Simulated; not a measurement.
# CrH4+ (quartet): one geometry, many settings, part 2 of 2

Gaussian basis; the settings change from run to run. The steps go on from the part before.

## (4) CCSDT on UHF/6-31G

The input, in.yaml:

```yaml
crystal:
  periodic: [false, false, false]
  atoms:
    - {symbol: Cr, position_ang: [0.000000, 0.000000, 0.000000]}
    - {symbol: H, position_ang: [0.919905, 0.921316, 0.918584]}
    - {symbol: H, position_ang: [-0.921510, -0.917008, 0.921282]}
    - {symbol: H, position_ang: [-0.918360, 0.918550, -0.922890]}
    - {symbol: H, position_ang: [0.919965, -0.922858, -0.916975]}
basis:
  gaussian: {orbitals: 6-31G, point_charges: [{charge: -1.00, position_ang: [5.765, 0.103, -0.905]}]}
total_charge: 1
magnetization: {spin_polarized: true, initial_magnetization: 3}
correlation: {method: ccsdt, electrons: outside_noble_gas}
scf: {lower_state_search: light}
```

The run is started by

```console
dft run in.yaml --threads 1 --pin off --events-out ev --progress --plain --max-ram 2393MiB
```

Output:

```text
Functional definition: HF
  name "HF"
  cite "Fock, Z. Phys. 61, 126 (1930) doi:10.1007/BF01340294"
  parent pbe
  exchange = exact_x
  correlation = 0
695 factors; integrals over basis functions are off by at most 5.6e-8 eV
mean field evaluation 1: about -28428.4233 eV, gradient 3.4e1 eV
mean field evaluation 2: about -28428.4245 eV, gradient 3.4e1 eV
mean field evaluation 4: about -28434.5437 eV, gradient 6.4e0 eV
mean field evaluation 8: about -28435.0521 eV, gradient 2.5e0 eV
mean field evaluation 16: about -28437.4983 eV, gradient 3.5e-1 eV
mean field evaluation 32: about -28342.0974 eV, gradient 4.8e1 eV
mean field evaluation 64: about -28275.7501 eV, gradient 7.6e1 eV
mean field evaluation 96: about -28403.3783 eV, gradient 2.4e1 eV
mean field evaluation 128: about -28436.1351 eV, gradient 2.0e-1 eV
mean field evaluation 160: about -28434.8752 eV, gradient 1.1e1 eV
mean field evaluation 192: about -28436.7979 eV, gradient 1.6e0 eV
mean field evaluation 224: about -28435.0814 eV, gradient 1.6e0 eV
mean field evaluation 256: about -28435.1004 eV, gradient 4.6e-2 eV
mean field evaluation 288: about -28437.4932 eV, gradient 2.5e-1 eV
mean field evaluation 320: about -28432.3378 eV, gradient 3.6e0 eV
mean field evaluation 352: about -28436.0609 eV, gradient 4.1e-1 eV
mean field evaluation 384: about -28435.5447 eV, gradient 5.9e-2 eV
mean field evaluation 416: about -28435.1938 eV, gradient 9.3e0 eV
mean field evaluation 448: about -28435.6272 eV, gradient 3.6e-1 eV
mean field evaluation 480: about -28435.6340 eV, gradient 1.5e-1 eV
mean field evaluation 512: about -28434.0196 eV, gradient 1.0e0 eV
mean field evaluation 544: about -28435.4566 eV, gradient 3.9e0 eV
mean field evaluation 576: about -28435.0529 eV, gradient 3.4e-1 eV
mean field evaluation 608: about -28434.4945 eV, gradient 9.6e-2 eV
mean field evaluation 640: about -28433.6626 eV, gradient 1.5e0 eV
mean field evaluation 672: about -28431.8280 eV, gradient 1.4e-1 eV
mean field evaluation 704: about -28433.3917 eV, gradient 2.7e0 eV
mean field evaluation 736: about -28435.6378 eV, gradient 2.9e-4 eV
mean field -28437.49771084 eV, -1045.0587652451 hartree, gradient 2.8e-6 eV, S^2 5.168404; 23 other end points of the search recorded, 0 dependent functions left out
determinant -28437.49771084 eV, -1045.0587652451 hartree, with singles and doubles -28440.84185932 eV, -1045.1816604350 hartree
determinant -28437.46007740 eV, -1045.0573822417 hartree, with singles and doubles -28440.79859049 eV, -1045.1800703347 hartree
determinant -28437.30300826 eV, -1045.0516100573 hartree, with singles and doubles -28440.63294716 eV, -1045.1739830547 hartree
determinant -28436.45907476 eV, -1045.0205960731 hartree, with singles and doubles -28440.57604151 eV, -1045.1718918105 hartree
determinant -28436.14222056 eV, -1045.0089518960 hartree, with singles and doubles -28439.19290548 eV, -1045.1210624991 hartree
determinant -28436.13236142 eV, -1045.0085895794 hartree, with singles and doubles -28439.20185780 eV, -1045.1213914909 hartree
determinant -28435.63782068 eV, -1044.9904155424 hartree, with singles and doubles -28438.23343626 eV, -1045.0858026555 hartree
determinant -28435.62507739 eV, -1044.9899472351 hartree, with singles and doubles -28438.23342807 eV, -1045.0858023547 hartree
determinant -28435.54297397 eV, -1044.9869299900 hartree, with singles and doubles -28438.05930150 eV, -1045.0794033211 hartree
determinant -28435.10150438 eV, -1044.9707062819 hartree, with singles and doubles -28437.93449902 eV, -1045.0748169147 hartree
determinant -28435.10019226 eV, -1044.9706580624 hartree, with singles and doubles -28440.74234000 eV, -1045.1780031675 hartree
determinant -28434.49450345 eV, -1044.9483994092 hartree, with singles and doubles -28437.36662580 eV, -1045.0539479588 hartree
determinant -28434.38893810 eV, -1044.9445199540 hartree, with singles and doubles -28437.74710821 eV, -1045.0679304293 hartree
determinant -28437.49771084 eV, -1045.0587652451 hartree, with singles and doubles -28440.92997497 eV, -1045.1848986255 hartree
determinant -28437.46007740 eV, -1045.0573822417 hartree, with singles and doubles -28440.88801429 eV, -1045.1833565989 hartree
determinant -28437.30300826 eV, -1045.0516100573 hartree, with singles and doubles -28440.72734046 eV, -1045.1774519446 hartree
determinant -28436.45907476 eV, -1045.0205960731 hartree, with singles and doubles -28440.89518513 eV, -1045.1836201225 hartree
determinant -28435.10019226 eV, -1044.9706580624 hartree, with singles and doubles -28440.88003404 eV, -1045.1830633300 hartree
9 core orbitals not correlated: weight in the atoms' cores, before any rotation towards them, 0.999 or more for the frozen orbitals, at most 0.000 for the correlated occupied ones
reference -28437.49771084 eV, -1045.0587652451 hartree; 6, 3 occupied and 22, 25 virtual orbitals, 695 factors
second order -2.07379928 eV of doubles, -0.00000000 eV of singles
cycle   1  -2.38670359 eV  change   -3.1e-1 eV  update   9.1e-2
cycle   2  -2.80714339 eV  change   -4.2e-1 eV  update   6.3e-2
cycle   3  -3.15629524 eV  change   -3.5e-1 eV  update   5.1e-2
cycle   4  -3.35126066 eV  change   -1.9e-1 eV  update   3.5e-2
cycle   5  -3.50940740 eV  change   -1.6e-1 eV  update   2.3e-2
cycle   6  -3.62260142 eV  change   -1.1e-1 eV  update   1.6e-2
cycle   7  -3.66025137 eV  change   -3.8e-2 eV  update   1.1e-2
cycle   8  -3.72255536 eV  change   -6.2e-2 eV  update   8.7e-3
cycle   9  -3.76098725 eV  change   -3.8e-2 eV  update   6.3e-3
cycle  10  -3.76407602 eV  change   -3.1e-3 eV  update   4.6e-3
cycle  11  -3.77198345 eV  change   -7.9e-3 eV  update   3.4e-3
cycle  12  -3.78282920 eV  change   -1.1e-2 eV  update   2.5e-3
cycle  13  -3.78495382 eV  change   -2.1e-3 eV  update   1.6e-3
cycle  14  -3.78554318 eV  change   -5.9e-4 eV  update   1.2e-3
cycle  15  -3.78516307 eV  change    3.8e-4 eV  update   1.0e-3
cycle  16  -3.78567926 eV  change   -5.2e-4 eV  update   9.3e-4
cycle  17  -3.78603278 eV  change   -3.5e-4 eV  update   8.3e-4
cycle  18  -3.78639438 eV  change   -3.6e-4 eV  update   7.0e-4
cycle  19  -3.78701267 eV  change   -6.2e-4 eV  update   6.2e-4
cycle  20  -3.78742119 eV  change   -4.1e-4 eV  update   5.7e-4
cycle  21  -3.78831199 eV  change   -8.9e-4 eV  update   5.4e-4
cycle  22  -3.78915804 eV  change   -8.5e-4 eV  update   5.0e-4
cycle  23  -3.78971613 eV  change   -5.6e-4 eV  update   4.7e-4
cycle  24  -3.78999332 eV  change   -2.8e-4 eV  update   4.4e-4
cycle  25  -3.79027442 eV  change   -2.8e-4 eV  update   4.2e-4
cycle  26  -3.79054203 eV  change   -2.7e-4 eV  update   3.9e-4
cycle  27  -3.79105263 eV  change   -5.1e-4 eV  update   3.6e-4
cycle  28  -3.79136674 eV  change   -3.1e-4 eV  update   3.1e-4
cycle  29  -3.79133762 eV  change    2.9e-5 eV  update   2.7e-4
cycle  30  -3.79101973 eV  change    3.2e-4 eV  update   2.1e-4
cycle  31  -3.79048464 eV  change    5.4e-4 eV  update   1.6e-4
cycle  32  -3.79009818 eV  change    3.9e-4 eV  update   1.1e-4
cycle  33  -3.78983353 eV  change    2.6e-4 eV  update   8.2e-5
cycle  34  -3.78969669 eV  change    1.4e-4 eV  update   6.1e-5
cycle  35  -3.78962987 eV  change    6.7e-5 eV  update   5.1e-5
cycle  36  -3.78957743 eV  change    5.2e-5 eV  update   4.3e-5
cycle  37  -3.78955026 eV  change    2.7e-5 eV  update   3.4e-5
cycle  38  -3.78952205 eV  change    2.8e-5 eV  update   2.8e-5
cycle  39  -3.78948930 eV  change    3.3e-5 eV  update   2.5e-5
cycle  40  -3.78946417 eV  change    2.5e-5 eV  update   2.2e-5
cycle  41  -3.78944366 eV  change    2.1e-5 eV  update   2.0e-5
cycle  42  -3.78943358 eV  change    1.0e-5 eV  update   1.8e-5
cycle  43  -3.78942818 eV  change    5.4e-6 eV  update   1.6e-5
cycle  44  -3.78943189 eV  change   -3.7e-6 eV  update   1.4e-5
cycle  45  -3.78944015 eV  change   -8.3e-6 eV  update   1.2e-5
cycle  46  -3.78944856 eV  change   -8.4e-6 eV  update   1.0e-5
cycle  47  -3.78945286 eV  change   -4.3e-6 eV  update   8.8e-6
cycle  48  -3.78945065 eV  change    2.2e-6 eV  update   7.7e-6
cycle  49  -3.78944912 eV  change    1.5e-6 eV  update   7.2e-6
cycle  50  -3.78944835 eV  change    7.7e-7 eV  update   6.6e-6
cycle  51  -3.78944915 eV  change   -8.0e-7 eV  update   6.0e-6
cycle  52  -3.78945011 eV  change   -9.5e-7 eV  update   5.7e-6
cycle  53  -3.78945048 eV  change   -3.7e-7 eV  update   5.3e-6
cycle  54  -3.78945088 eV  change   -4.0e-7 eV  update   4.9e-6
cycle  55  -3.78944979 eV  change    1.1e-6 eV  update   4.4e-6
cycle  56  -3.78944810 eV  change    1.7e-6 eV  update   3.7e-6
cycle  57  -3.78944624 eV  change    1.9e-6 eV  update   3.0e-6
cycle  58  -3.78944462 eV  change    1.6e-6 eV  update   2.6e-6
cycle  59  -3.78944433 eV  change    2.9e-7 eV  update   2.2e-6
cycle  60  -3.78944592 eV  change   -1.6e-6 eV  update   1.9e-6
cycle  61  -3.78944856 eV  change   -2.6e-6 eV  update   1.7e-6
cycle  62  -3.78945146 eV  change   -2.9e-6 eV  update   1.5e-6
cycle  63  -3.78945394 eV  change   -2.5e-6 eV  update   1.3e-6
cycle  64  -3.78945565 eV  change   -1.7e-6 eV  update   1.1e-6
cycle  65  -3.78945646 eV  change   -8.2e-7 eV  update   1.0e-6
Total energy: -28441.28716730 eV, -1045.1980252015 hartree
```

Wall time 11 s (1 thread of AMD EPYC 9B45, shared host).

From the report: ⟨S²⟩ of the determinant 5.168 (pure quartet: 3.75); correlation -3.7895 eV; T1 0.122; largest double amplitude 0.12. The determinant is far from a pure spin state, so its energy mixes those of several spin states (harmless only where they are near-degenerate, as at dissociation).

## (5) The runs in one table

 † marks a result that the program doubts.

```csv
level,correlated,functions,energy (eV),time
CCSD on ROHF/STO-3G †,outside noble gas,22,-28145.7668,2.4 s
MP2 on UHF/def2-SVP,outside noble gas,51,-28436.9929,3.8 s
CCSDT on UHF/6-31G (beside a point charge),outside noble gas,37,-28441.2872,11 s
```

## (6) Outcome

This closing draws on all 2 parts.

| quantity | value |
| --- | --- |
| runs | 3 |
| quickest | CCSD on ROHF/STO-3G †, 2.4 s |
| slowest | CCSDT on UHF/6-31G (beside a point charge), 11 s |

Total energies in different bases, with other cores or another treatment of relativity can't be set against each other. CCSDT on UHF/6-31G (beside a point charge) took 5 times as long as CCSD on ROHF/STO-3G †; the jobs differ in more than the method.
